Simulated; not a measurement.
**ZrB: band structure with HSEsol**

The system is ZrB.

```
Zr B
1.0
     0.00000    2.32500    2.32500
     2.32500    0.00000    2.32500
     2.32500    2.32500    0.00000
Zr B
1 1
Cartesian
  0.0000 0.0000 0.0000
  2.3250 2.3250 2.3250
```

```yaml
Program: an electronic-structure code
Task: band structure
Functional: HSEsol
Potentials_or_basis: built-in PAW
Cutoff: "420 eV (not typed: the program's choice for these potentials)"
k_mesh: 5 × 5 × 5
Occupations: fermi-dirac, width 0.05 eV
Spin: no spin polarisation
Path: "[[\"G\", \"X\", \"W\", \"K\", \"G\", \"L\", \"U\", \"W\", \"L\", \"K\"], [\"U\", \"X\"]]"
Points_for_each_segment_of_the_path: 4
```

```yaml
Pressure: 31.2 GPa
Band_gap_on_the_k_mesh: none (metal or under the smearing width)
```

Levels at the corners of the path, in eV from the Fermi level:
```tsv
point	band 6	band 7	band 8	band 9	band 10	band 11
Γ	2.24	2.24	2.24	4.05	4.05	4.16
X	-1.50	-1.00	2.63	2.63	5.98	7.74
W	-1.59	-1.59	-1.35	5.75	5.75	7.75
K	-2.38	-1.39	0.06	3.50	6.76	8.10
Γ	2.24	2.24	2.24	4.05	4.05	4.16
L	-4.69	-1.89	-1.89	6.50	6.50	8.20
U	-2.38	-1.39	0.06	3.50	6.76	8.10
W	-1.59	-1.59	-1.35	5.75	5.75	7.75
L	-4.69	-1.89	-1.89	6.50	6.50	8.20
K	-2.38	-1.39	0.06	3.50	6.76	8.10
U	-2.38	-1.39	0.06	3.50	6.76	8.10
X	-1.50	-1.00	2.63	2.63	5.98	7.74
```

Run time: 29 s on 1 × NVIDIA H100 80GB HBM3 with 2 threads of AMD EPYC 7R13 Processor (Zen 3), on a shared host, peak memory 1.6 GiB.

Caveat: the k mesh is coarse (spacing up to 0.47 Å⁻¹), so the values aren't converged, least of all with exact exchange; the pressure on the cell as given is tens of GPa; the PAW data sets come from PBE, with cores solved anew for the run's functional, which leaves a small shift of forces and pressure; the thresholds are loose for stress.
